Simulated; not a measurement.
# Ge: Mo on a Ge site, part 3 of 4

Aim: put Mo on a Ge site into a supercell of Ge (P6_3/mmc host), relax it, and see where its spin, its levels and any extra charge sit.

DFT PBE, scalar-relativistic, plane waves, PAW. The steps go on from the part before.

## 4. The neutral defect

File input.yaml:

```yaml
crystal:
  lattice:
    - [-5.996379, 3.462011, 6.599378]
    - [5.996379, -3.462011, 6.599378]
    - [5.996379, 10.386033, -6.599378]
  atoms:
    - { symbol: Mo, position: [0.6954778267, 0.3627090593, 0.0002075215], spin: 1.19 }
    - { symbol: Ge, position: [0.2000013368, 0.8663837772, -3.47407e-05] }
    - { symbol: Ge, position: [0.0321784359, 0.1984172591, 0.1672300458] }
    - { symbol: Ge, position: [0.5312862927, 0.699501996, 0.1672156155] }
    - { symbol: Ge, position: [0.3656849597, 0.0318286452, 0.3335580427] }
    - { symbol: Ge, position: [0.8658408658, 0.5322548421, 0.3342891792] }
    - { symbol: Ge, position: [0.6986118511, 0.8651445364, 0.5003204325] }
    - { symbol: Ge, position: [0.1982000125, 0.3648302198, 0.4996076459] }
    - { symbol: Ge, position: [0.0321421912, 0.698289001, 0.6664152143] }
    - { symbol: Ge, position: [0.5313812958, 0.1979346139, 0.6655592827] }
    - { symbol: Ge, position: [0.3640316518, 0.5319318474, 0.8325933441] }
    - { symbol: Ge, position: [0.8649135646, 0.0311687045, 0.8325498079] }
    - { symbol: Ge, position: [0.1149001478, 0.4491877348, -3.90688e-05] }
    - { symbol: Ge, position: [0.616094619, 0.9462090556, -9.20313e-05] }
    - { symbol: Ge, position: [0.4478182437, 0.2829197636, 0.1680635859] }
    - { symbol: Ge, position: [0.9490397086, 0.7817803366, 0.1665024476] }
    - { symbol: Ge, position: [0.7815008774, 0.1147535629, 0.3331407339] }
    - { symbol: Ge, position: [0.2813494021, 0.6151730636, 0.3333844582] }
    - { symbol: Ge, position: [0.1146785601, 0.9482364822, 0.499526889] }
    - { symbol: Ge, position: [0.6150897845, 0.4485376381, 0.5003089958] }
    - { symbol: Ge, position: [0.4482817577, 0.7816609249, 0.6667497046] }
    - { symbol: Ge, position: [0.9477539167, 0.2818395258, 0.6664803229] }
    - { symbol: Ge, position: [0.7823638557, 0.6154406328, 0.8331946303] }
    - { symbol: Ge, position: [0.2796308162, 0.1149099904, 0.8317402256] }
    - { symbol: Ge, position: [0.3876106788, 0.0539724344, -0.0001296386] }
    - { symbol: Ge, position: [0.8826337113, 0.5497451226, -0.0002379751], spin: 0.2 }
    - { symbol: Ge, position: [0.7189149103, 0.8845739358, 0.1670128599] }
    - { symbol: Ge, position: [0.2176709153, 0.3853915861, 0.1664208472] }
    - { symbol: Ge, position: [0.0517618481, 0.7187367735, 0.33319221] }
    - { symbol: Ge, position: [0.5520501038, 0.2183004005, 0.3337594042] }
    - { symbol: Ge, position: [0.3852447556, 0.5518747145, 0.4998790497] }
    - { symbol: Ge, position: [0.8853400847, 0.0519940104, 0.500062821] }
    - { symbol: Ge, position: [0.7184403782, 0.3854701997, 0.6667502542] }
    - { symbol: Ge, position: [0.2181679217, 0.8845557866, 0.6660328013] }
    - { symbol: Ge, position: [0.0510600853, 0.2190254087, 0.8334218996] }
    - { symbol: Ge, position: [0.5516960926, 0.7174572174, 0.8328174825] }
    - { symbol: Ge, position: [0.8028269829, 0.1327342098, -0.0001374887], spin: 0.2 }
    - { symbol: Ge, position: [0.3024312332, 0.6360885934, -0.000113962] }
    - { symbol: Ge, position: [0.1369579974, 0.9689589195, 0.1669395665] }
    - { symbol: Ge, position: [0.6343771761, 0.4700657912, 0.1687741552], spin: 0.2 }
    - { symbol: Ge, position: [0.4683988093, 0.8029145407, 0.3341723186] }
    - { symbol: Ge, position: [0.9682771775, 0.3021176347, 0.3333176289] }
    - { symbol: Ge, position: [0.8022156432, 0.6360161069, 0.5010310197] }
    - { symbol: Ge, position: [0.3010367058, 0.1350224241, 0.4988552945] }
    - { symbol: Ge, position: [0.1341613038, 0.4687081842, 0.6657341863] }
    - { symbol: Ge, position: [0.6348588883, 0.9688763945, 0.6666375179] }
    - { symbol: Ge, position: [0.4659939558, 0.3012119848, 0.8313646964], spin: 0.2 }
    - { symbol: Ge, position: [0.9700425426, 0.8021319104, 0.833004077] }
magnetization:
  spin_polarized: true
basis:
  ecutwfc: 420
  fft_grid_basis: typed
kpoints:
  mp_grid: { grid: [2, 2, 2] }
hamiltonian:
  xc: pbe
  pseudopotentials: { kind: paw }
scf:
  occupations: { method: gaussian, width: 0.05 }
output:
  forces: true
  stress: false
  eigenvalues: true
  bader: true
  write_density: true
  volumetric_format: npy
  populations: true
```

Launch:

```sh
dft run input.yaml --threads 8 --pin off --max-ram 16384MiB --backend cpu --events-out ev --progress --plain --runs-dir out
```

What it wrote:

```text
Warning: RAYON_NUM_THREADS=8 ignored (pool sized by the plan → 8); use --threads N
[... 9 set-up lines as earlier in the session ...]
Crystal: 48 atoms, lattice volume = 1096.000 Å³
Basis set: ecut = 420 eV, 21365 PW (Γ), exchange–correlation on 128×128×192 points (8 copies of the dense FFT grid, shifted against one another)
Bands: 405, of which v1, the nominal top of the filled ones, is band 336 counted from 1 (335 counted from 0)
[... 2 set-up lines as earlier in the session ...]
Magnetic group: BNS 1.1 (UNI 1), of the structure as read, at distance tolerance 1.0e-4 Å
k-points: 8
[... 6 set-up lines as earlier in the session ...]
Starting moments: Σ|m| = 1.99 μB on 5 of 48 sites
[... 2 set-up lines as earlier in the session ...]
iter 1 solved again at ethr=1.73e-3 eV; its pass at ethr=3.10e-3 eV (dr2=1.16e1 eV) is discarded
SCF iter   1: F=—  HF=-206812.210459 eV  |F-HF|=—  |Δ(HF+E_count)|=         —  Δρ=1.81e-2 (↑1.72e-2 ↓1.81e-2)  dr2=1.18e1  dr2_m=1.45e-1  M=2.001 μB ∫|m|=2.091 μB  β_m=0.30  ethr=1.73e-3  ⟨swp⟩=1.6  Hψ=28926  notcnv=0
Mixer restart at iter 1: flushing history
preconditioner: auto → Resta (q_TF=auto, 2.515 Å⁻¹)  ε∞=2.7  [insulator: Δε(μ)=0.191 eV  Ē_g=22.135 eV  σ=0.050 eV  W_gap=0.99  n_scr=300 (ndim 8)  ℏωp=28.9 eV  f_vac=0.006  D(μ)=0.10/eV (n_scr^D=0)  ε∞_Penn≈2.7]
spin=Collinear: Resta preconditioning applied to the charge; magnetization (m = ρ↑ − ρ↓) channel mixes plain (no charge-response kernel on spin).
SCF iter   2: F=—  HF=-206813.622516 eV  |F-HF|=—  |Δ(HF+E_count)|=    1.41e0  Δρ=1.34e-2 (↑1.30e-2 ↓1.34e-2)  dr2=6.32e0  dr2_m=8.84e-2  M=2.000 μB ∫|m|=2.115 μB  β_m=0.65  ethr=1.73e-3  ⟨swp⟩=2.0  Hψ=7540  notcnv=0
SCF iter   3: F=—  HF=-206816.204342 eV  |F-HF|=—  |Δ(HF+E_count)|=    2.58e0  Δρ=4.39e-3 (↑4.20e-3 ↓4.39e-3)  dr2=3.00e0  dr2_m=3.39e-3  M=2.000 μB ∫|m|=2.226 μB  β_m=0.58  ethr=9.40e-4  ⟨swp⟩=3.0  Hψ=9511  notcnv=0  defer=487
SCF iter   4: F=—  HF=-206816.109378 eV  |F-HF|=—  |Δ(HF+E_count)|=   9.50e-2  Δρ=9.50e-4 (↑9.13e-4 ↓9.50e-4)  dr2=8.29e-2  dr2_m=2.96e-4  M=2.000 μB ∫|m|=2.268 μB  β_m=0.62  ethr=4.46e-4  ⟨swp⟩=2.6  Hψ=12601  notcnv=0  defer=985
SCF iter   5: F=—  HF=-206816.139521 eV  |F-HF|=—  |Δ(HF+E_count)|=   3.01e-2  Δρ=5.33e-4 (↑5.32e-4 ↓5.33e-4)  dr2=3.22e-2  dr2_m=5.28e-5  M=2.000 μB ∫|m|=2.273 μB  β_m=0.67  ethr=1.23e-5  ⟨swp⟩=2.4  Hψ=9375  notcnv=0  defer=982
SCF iter   6: F=—  HF=-206816.158274 eV  |F-HF|=—  |Δ(HF+E_count)|=   1.88e-2  Δρ=2.48e-4 (↑2.47e-4 ↓2.48e-4)  dr2=5.68e-3  dr2_m=2.01e-6  M=2.000 μB ∫|m|=2.275 μB  β_m=0.78  ethr=4.79e-6  ⟨swp⟩=2.0  Hψ=7317  notcnv=0  defer=983
SCF iter   7: F=—  HF=-206816.163918 eV  |F-HF|=—  |Δ(HF+E_count)|=   5.64e-3  Δρ=1.02e-4 (↑1.01e-4 ↓1.02e-4)  dr2=1.04e-3  dr2_m=2.13e-6  M=2.000 μB ∫|m|=2.276 μB  β_m=0.71  ethr=8.45e-7  ⟨swp⟩=2.0  Hψ=11572  notcnv=0  defer=986
SCF iter   8: F=—  HF=-206816.164451 eV  |F-HF|=—  |Δ(HF+E_count)|=   5.33e-4  Δρ=3.15e-5 (↑2.93e-5 ↓3.15e-5)  dr2=6.38e-5  dr2_m=1.04e-6  M=2.000 μB ∫|m|=2.277 μB  β_m=0.76  ethr=1.54e-7  ⟨swp⟩=2.0  Hψ=11792  notcnv=0  defer=986
SCF iter   9: F=—  HF=-206816.164570 eV  |F-HF|=—  |Δ(HF+E_count)|=   1.19e-4  Δρ=1.01e-5 (↑9.73e-6 ↓1.01e-5)  dr2=6.30e-6  dr2_m=9.90e-8  M=2.000 μB ∫|m|=2.277 μB  β_m=0.77  ethr=9.49e-9  ⟨swp⟩=2.0  Hψ=11794  notcnv=0  defer=986
SCF iter  10: F=—  HF=-206816.164583 eV  |F-HF|=—  |Δ(HF+E_count)|=   1.36e-5  Δρ=3.96e-6 (↑3.96e-6 ↓3.54e-6)  dr2=1.01e-6  dr2_m=7.46e-9  M=2.000 μB ∫|m|=2.277 μB  β_m=0.78  ethr=9.38e-10  ⟨swp⟩=2.0  Hψ=11858  notcnv=0  defer=986
SCF iter  11: F=—  HF=-206816.164584 eV  |F-HF|=—  |Δ(HF+E_count)|=   1.15e-6  Δρ=1.74e-6 (↑1.74e-6 ↓1.73e-6)  dr2=3.21e-7  dr2_m=1.20e-9  M=2.000 μB ∫|m|=2.277 μB  β_m=0.78  ethr=1.51e-10  ⟨swp⟩=2.0  Hψ=11858  notcnv=0  defer=986
SCF iter  12: F=—  HF=-206816.164585 eV  |F-HF|=—  |Δ(HF+E_count)|=   1.87e-7  Δρ=9.59e-7 (↑9.59e-7 ↓8.79e-7)  dr2=1.38e-7  dr2_m=1.78e-10  M=2.000 μB ∫|m|=2.277 μB  β_m=0.69  ethr=4.77e-11  ⟨swp⟩=2.1  Hψ=10928  notcnv=0  defer=986
SCF iter  13: F=—  HF=-206816.164585 eV  |F-HF|=—  |Δ(HF+E_count)|=   2.85e-8  Δρ=3.15e-7 (↑3.15e-7 ↓3.09e-7)  dr2=1.35e-8  dr2_m=3.15e-11  M=2.000 μB ∫|m|=2.277 μB  β_m=0.72  ethr=2.05e-11  ⟨swp⟩=2.0  Hψ=11840  notcnv=0  defer=986
SCF iter  14: F=-206816.164585 eV  HF=-206816.164585 eV  |F-HF|=6.34e-9  |Δ(HF+E_count)|=   8.21e-9  Δρ=1.82e-7 (↑1.80e-7 ↓1.82e-7)  dr2=8.49e-9  dr2_m=4.38e-12  M=2.000 μB ∫|m|=2.277 μB  ethr=2.01e-12  ⟨swp⟩=7.0  Hψ=30994  notcnv=0
SCF 1 converged in 14 iterations: F = -206816.164585 eV  dr2 = 8.49e-9
SCF converged after 14 iterations
Magnetization: 2.0000 μB (337.0000 up, 335.0000 down)
Absolute magnetization: 2.2782 μB (∫|ρ↑−ρ↓|, with the PAW one-centre terms)
Spin contamination: 0.0418 ħ² per cell (⟨S²⟩ above its minimum at these occupations)
Per-site moments (μB) at R_I (Å): [(1.1881460414543004, 1.0187000710870473), (-0.0011882596895535368, 1.0119832546878669), (0.010586221168780538, 1.0111522550380803), (0.010298404412672914, 1.0115918737662777), (0.0027063314999024703, 1.0081370007721964), (0.009124709056244771, 1.010602491359164), (-0.0003384576513248337, 1.010565036692083), (-0.0003513249779148285, 1.010314884049912), (0.0027269073447026867, 1.008124526029188), (0.009108517135924627, 1.0104384233852202), (0.010426242389126882, 1.0116458908494956), (0.01045766759979489, 1.0108007746844443), (0.007988563374997946, 1.0123379451786723), (0.00833572073232186, 1.0106347347962414), (0.008509352458884853, 1.010100578534962), (0.008205739838299291, 1.0117790580534063), (0.0006175557094246896, 1.011542519874908), (0.0004976263708682015, 1.0113122810712736), (0.0006747258450490396, 1.0105817666747972), (0.0006915939336143254, 1.0108600744315694), (0.0006220980128764996, 1.0115548470412616), (0.0004994262297163415, 1.0108681825030221), (0.008240369137620043, 1.0115751044873542), (0.00863285601069146, 1.0103785064379645), (-0.001160354552646075, 1.0150136352831762), (-0.016475869966575518, 1.0157770460076694), (0.0016306421495266641, 1.0106990206455666), (0.0018093225861651931, 1.010100578534962), (0.0003695807061273823, 1.0105817666747972), (0.0017696876436325976, 1.0110854993660847), (1.6137156053338053e-5, 1.01162433451712), (9.231827259649653e-6, 1.0114301579769074), (0.0003684199485748895, 1.0108600744315694), (0.0018041109016084524, 1.0112110182662752), (0.0018133464262700394, 1.0103785064379645), (0.0016598231758775453, 1.0106347347962414), (-0.016668299692097228, 1.0122561229072273), (0.0026848101108650738, 1.0119832546878669), (0.003468871174003882, 1.0097359240317663), (-0.01689168868546657, 1.0115918737662777), (0.002261272303301277, 1.0081370007721964), (0.0007640271513115738, 1.010602491359164), (0.0018841853597929162, 1.0088871347705046), (0.0018809537193946828, 1.008734782431234), (0.0023082133624897326, 1.008124526029188), (0.0007512870903511803, 1.0104384233852202), (-0.016861864328058498, 1.0116458908494956), (0.0033973743803711806, 1.009609130199495)]
Free energy (F): -206816.164585 eV
Harris-Foulkes:  -206816.164585 eV  (|F-HF|=6.34e-9)
Internal energy: -206816.164575 eV  (E = F + TS)
E sigma→0 (E₀):  -206816.164580 eV
Entropy (-TS):   -0.000010 eV (-0.000 meV/atom)
Fermi energy:    8.487111 eV
--- Per-component energies (eV) ---
  E_band       = -7237.689807
  E_kinetic    = 5681.792761
  E_local      = -117829.263465  (includes V_loc(G=0)·N_el)
  E_nonlocal   = 19818.900411
  E_hartree    = 51605.075809
  E_xc         = -3734.367249
  E_vxc        = -3264.449159  (∫ρ·V_xc dr)
  E_paw        = -98137.173025  (= ΣΔE_a)
  E_vpaw       = -14854.842379  (= ΣTr[D̂ρ^β])
  E_aug_tail   = 0.016903  (compensation charges beyond the density's cutoff)
  E_ewald      = -64221.146721
  E_smearing   = -0.000010  (= −TS)
  E_closure    = -0.000000  (closes the sum)
  Σ components = -206816.164585   (vs F -206816.164585, Δ=0.00e0)
--- Forces (eV/Å), atoms counted from 1 ---
  atom   1  Mo     0.00992178    -0.01677511    -0.00344323
  atom   2  Ge    -0.01109542     0.00819223     0.03061807
  atom   3  Ge    -0.01906497     0.02770174     0.00131496
  atom   4  Ge     0.01335346    -0.00759706    -0.01355685
  atom   5  Ge     0.00495247    -0.01204484     0.01612957
  atom   6  Ge     0.01656565     0.02421164    -0.00078063
  atom   7  Ge     0.02076170     0.00742000     0.01247722
  atom   8  Ge     0.00408892    -0.01917893     0.01681575
  atom   9  Ge     0.01042075    -0.00359981     0.01864107
  atom  10  Ge    -0.00822259    -0.02032227    -0.00344472
  atom  11  Ge     0.01660777    -0.00431780    -0.00901740
  atom  12  Ge    -0.02886957     0.00691542    -0.00195697
  atom  13  Ge    -0.00690814     0.00227003     0.01273858
  atom  14  Ge     0.01264923    -0.00641933    -0.01091805
  atom  15  Ge    -0.01711808    -0.01347027    -0.00934159
  atom  16  Ge     0.00096157    -0.00785366     0.01922212
  atom  17  Ge    -0.00256381     0.00758215    -0.00689969
  atom  18  Ge    -0.00615595    -0.00563643    -0.01669692
  atom  19  Ge     0.01690793     0.00195303    -0.00686322
  atom  20  Ge     0.00744739    -0.01385826    -0.00791801
  atom  21  Ge    -0.00919993    -0.00250508    -0.01106346
  atom  22  Ge    -0.00453148     0.01315778    -0.01248969
  atom  23  Ge     0.00526841     0.01233587     0.01489520
  atom  24  Ge     0.00332002     0.02186000    -0.01156917
  atom  25  Ge     0.00176966    -0.00231870    -0.02185342
  atom  26  Ge    -0.00504184     0.00470043     0.01420915
  atom  27  Ge     0.00819768     0.02219126     0.02543550
  atom  28  Ge     0.02059963    -0.00865316     0.01139607
  atom  29  Ge    -0.01188877    -0.00127587     0.01478495
  atom  30  Ge    -0.00157894     0.01951550     0.01440416
  atom  31  Ge     0.00368123     0.00444940     0.01389130
  atom  32  Ge    -0.00093487    -0.00870625     0.00857513
  atom  33  Ge    -0.00451564    -0.00383271     0.02055274
  atom  34  Ge    -0.01656209    -0.00104888     0.01192910
  atom  35  Ge     0.01120069    -0.00784224     0.02067222
  atom  36  Ge    -0.01236555    -0.01996336     0.02304428
  atom  37  Ge    -0.00338685     0.00422449    -0.00559621
  atom  38  Ge     0.01334030    -0.00866556    -0.01421983
  atom  39  Ge    -0.00119079    -0.02510856    -0.02556676
  atom  40  Ge     0.00251280     0.00334978    -0.00740912
  atom  41  Ge    -0.02382406     0.01297223    -0.01412170
  atom  42  Ge     0.00486231     0.00678006    -0.01375982
  atom  43  Ge    -0.01018604    -0.02605715    -0.01644478
  atom  44  Ge     0.01602450     0.02530437    -0.01594033
  atom  45  Ge    -0.02102915     0.01547467    -0.01681205
  atom  46  Ge    -0.01675920    -0.01708728    -0.01142041
  atom  47  Ge    -0.00101401    -0.00073551    -0.00699801
  atom  48  Ge     0.01859110     0.01231021    -0.02564398
  max |Σ_I F_I| component: 1.82e-6 eV/Å
--- Band table (eV; the first three rows and the last of 16) ---
[... 4 lines left out ...]
--- Löwdin populations: 48 sites ---
  site symbol       q [e]    m [muB]
     0     Mo     13.7210     1.8272
     1     Ge     13.9792    -0.0027
     2     Ge     13.9787     0.0272
     3     Ge     13.9779     0.0266
     4     Ge     13.9803     0.0058
     5     Ge     13.9788     0.0237
     6     Ge     13.9770    -0.0010
     7     Ge     13.9769    -0.0011
     8     Ge     13.9803     0.0059
     9     Ge     13.9785     0.0236
    10     Ge     13.9779     0.0269
    11     Ge     13.9784     0.0269
    12     Ge     13.9727     0.0192
    13     Ge     13.9754     0.0199
    14     Ge     13.9743     0.0200
    15     Ge     13.9742     0.0200
    16     Ge     13.9796     0.0012
    17     Ge     13.9790     0.0014
    18     Ge     13.9789     0.0016
    19     Ge     13.9790     0.0017
    20     Ge     13.9796     0.0012
    21     Ge     13.9790     0.0014
    22     Ge     13.9740     0.0201
    23     Ge     13.9744     0.0203
    24     Ge     13.9792    -0.0014
    25     Ge     14.0751    -0.0514
    26     Ge     13.9750     0.0032
    27     Ge     13.9755     0.0037
    28     Ge     13.9745     0.0004
    29     Ge     13.9792     0.0039
    30     Ge     13.9776     0.0001
    31     Ge     13.9776     0.0001
    32     Ge     13.9744     0.0004
    33     Ge     13.9793     0.0040
    34     Ge     13.9756     0.0037
    35     Ge     13.9750     0.0033
    36     Ge     14.0742    -0.0516
    37     Ge     13.9773     0.0069
    38     Ge     13.9740     0.0078
    39     Ge     14.0747    -0.0522
    40     Ge     13.9756     0.0057
    41     Ge     13.9756     0.0026
    42     Ge     13.9743     0.0047
    43     Ge     13.9742     0.0047
    44     Ge     13.9756     0.0058
    45     Ge     13.9756     0.0026
    46     Ge     14.0747    -0.0523
    47     Ge     13.9739     0.0076
  spilling = 0.001454 (of n_electrons = 672.000000)
--- Bader charges: 48 sites ---
  site symbol  charge [e]  shift [e]    m [muB]
     0     Mo      0.4617     0.0009     1.6615
     1     Ge     -0.0012     0.0000    -0.0008
     2     Ge      0.0003     0.0001     0.0202
     3     Ge      0.0010     0.0001     0.0196
     4     Ge     -0.0030     0.0000     0.0069
     5     Ge      0.0015     0.0001     0.0167
     6     Ge      0.0029     0.0000     0.0003
     7     Ge      0.0031     0.0000     0.0003
     8     Ge     -0.0030     0.0000     0.0069
     9     Ge      0.0018     0.0001     0.0167
    10     Ge      0.0010     0.0001     0.0199
    11     Ge      0.0006     0.0001     0.0200
    12     Ge      0.0062     0.0001     0.0149
    13     Ge      0.0001     0.0001     0.0137
    14     Ge      0.0015     0.0001     0.0140
    15     Ge      0.0048     0.0001     0.0155
    16     Ge     -0.0004     0.0000     0.0019
    17     Ge     -0.0001     0.0000     0.0016
    18     Ge      0.0006     0.0000     0.0020
    19     Ge      0.0003     0.0000     0.0020
    20     Ge     -0.0005     0.0000     0.0019
    21     Ge     -0.0001     0.0000     0.0016
    22     Ge      0.0050     0.0001     0.0156
    23     Ge      0.0014     0.0001     0.0142
    24     Ge      0.0055     0.0000     0.0006
    25     Ge     -0.1340     0.0006     0.0032
    26     Ge      0.0031     0.0000     0.0050
    27     Ge      0.0025     0.0000     0.0054
    28     Ge      0.0035     0.0000     0.0020
    29     Ge     -0.0003     0.0000     0.0042
    30     Ge      0.0026     0.0000     0.0001
    31     Ge      0.0026     0.0000     0.0001
    32     Ge      0.0035     0.0000     0.0020
    33     Ge     -0.0004     0.0000     0.0043
    34     Ge      0.0024     0.0000     0.0054
    35     Ge      0.0030     0.0000     0.0051
    36     Ge     -0.1335     0.0005     0.0069
    37     Ge      0.0010     0.0000     0.0081
    38     Ge      0.0021     0.0000     0.0084
    39     Ge     -0.1345     0.0005     0.0063
    40     Ge      0.0011     0.0000     0.0062
    41     Ge      0.0038     0.0000     0.0040
    42     Ge      0.0030     0.0000     0.0053
    43     Ge      0.0032     0.0000     0.0053
    44     Ge      0.0012     0.0000     0.0063
    45     Ge      0.0038     0.0000     0.0040
    46     Ge     -0.1337     0.0005     0.0065
    47     Ge      0.0024     0.0000     0.0083
  estimated error of the sums over rays = 5.3e-4 e
```

Run time: 4.8 min. Hardware: 8 threads of Arm Neoverse V2, shared host; peak memory 12 GiB.

Spin density, up less down.

Spin density, up less down in a lattice plane of the grid's cell (edges 9.57 and 9.57 Å, at 0.000 of the third edge), which holds Mo and Ge.

Values in e/Å³, 12 rows by 12 columns:
```
 0.00  0.00  0.00  0.00  0.00  0.00  0.00  0.00  0.00  0.00  0.00  0.00
 0.00  0.00  0.00  0.00  0.00  0.00  0.00  0.00  0.00  0.00  0.00  0.00
 0.00  0.00  0.00  0.00  0.00  0.00  0.00  0.00  0.00  0.00  0.00  0.00
 0.00  0.00  0.00  0.00  0.00  0.00  0.00  0.00  0.00  0.00  0.00  0.00
 0.00  0.00  0.00  0.00  0.00  0.00  0.00  0.00  0.00  0.00  0.00  0.00
 0.01  0.00  0.00  0.00  0.00  0.00  0.00  0.01  0.02  0.02 -0.02  0.00
 0.00  0.00  0.00  0.00  0.00  0.00  0.01  0.11  0.15  0.08  0.03  0.00
 0.00  0.00  0.00  0.00  0.00  0.00  0.01  0.13  0.25  0.50  0.08  0.01
 0.00  0.00  0.00  0.00  0.00  0.00  0.00  0.01  0.06  0.00  0.01  0.00
 0.00  0.00  0.00  0.00  0.00  0.00  0.00  0.00  0.00 -0.01  0.00  0.00
 0.00  0.00  0.00  0.00  0.00  0.00  0.00  0.00  0.00  0.00  0.00  0.00
 0.00  0.00  0.00  0.00  0.00  0.00  0.00  0.00  0.01  0.00  0.00  0.00
```
Columns run along the first of these edges and rows up along the second, over one cell in 12 and 12 even steps from the bottom left corner. Atoms in the plane (fractional): Mo at (0.70, 0.36), Ge at (0.20, 0.87), Ge at (0.11, 0.45), Ge at (0.62, 0.95), Ge at (0.39, 0.05), Ge at (0.88, 0.55), Ge at (0.80, 0.13), Ge at (0.30, 0.64).

> What does the spin density show?

- The supercell carries 2.0 μB.
- The unpaired spin is localised: about 85 % lies on the atoms within 3.2 Å of the site, which are 10 % of all atoms; mostly on the Mo atom at the site (80 %).

Density of the defect cell less that of the perfect one in a lattice plane of the grid's cell (edges 9.57 and 9.57 Å, at 0.000 of the third edge), which holds Mo and Ge.

Values in e/Å³, 12 rows by 12 columns:
```
 0.00  0.00  0.09  0.14  0.00 -0.01  0.00  0.16  0.45  0.02  0.00  0.00
 0.00  0.00 -1.53  0.13  0.01  0.00  0.00  0.00  0.00  0.00  0.00  0.00
 0.00  0.00  0.01  0.00  0.00  0.00  0.00  0.00  0.00  0.00  0.00  0.00
 0.00  0.00 -0.01 -0.02  0.73  0.00  0.00  0.00  0.00  0.00 -0.01  0.00
 0.01  0.01  0.00 -0.05 -0.10  0.00  0.00  0.00  0.00  0.03  0.23 -1.92
-0.02  0.13  0.04 -0.01 -0.01  0.00  0.00 -0.02 -0.02  0.06  0.23  0.08
 0.00 -0.55 -0.08  0.00  0.00  0.00  0.03  0.05  1.21  1.02  0.05  0.02
 0.00  0.00  0.00  0.00  0.00  0.00  0.03  0.19 -4.46  1.55  0.01  0.01
 0.00  0.00  0.00  0.00  0.00  0.01 -0.01  0.02  0.11  0.02  0.04  0.01
 0.00  0.00  0.00  0.00  0.00  0.01  0.00  0.00  0.02 -0.22 -0.72 -0.01
 0.00  0.00  0.00 -0.02 -0.23  2.28 -0.02 -0.01 -0.02  0.03  0.58  0.00
 0.00  0.00  0.01 -0.01 -0.15 -0.11 -0.01 -0.28 -0.02  0.03  0.03  0.01
```
Columns run along the first of these edges and rows up along the second, over one cell in 12 and 12 even steps from the bottom left corner. Atoms in the plane (fractional): Mo at (0.70, 0.36), Ge at (0.20, 0.87), Ge at (0.11, 0.45), Ge at (0.62, 0.95), Ge at (0.39, 0.05), Ge at (0.88, 0.55), Ge at (0.80, 0.13), Ge at (0.30, 0.64).

(Part 3 of 4 ends here.)
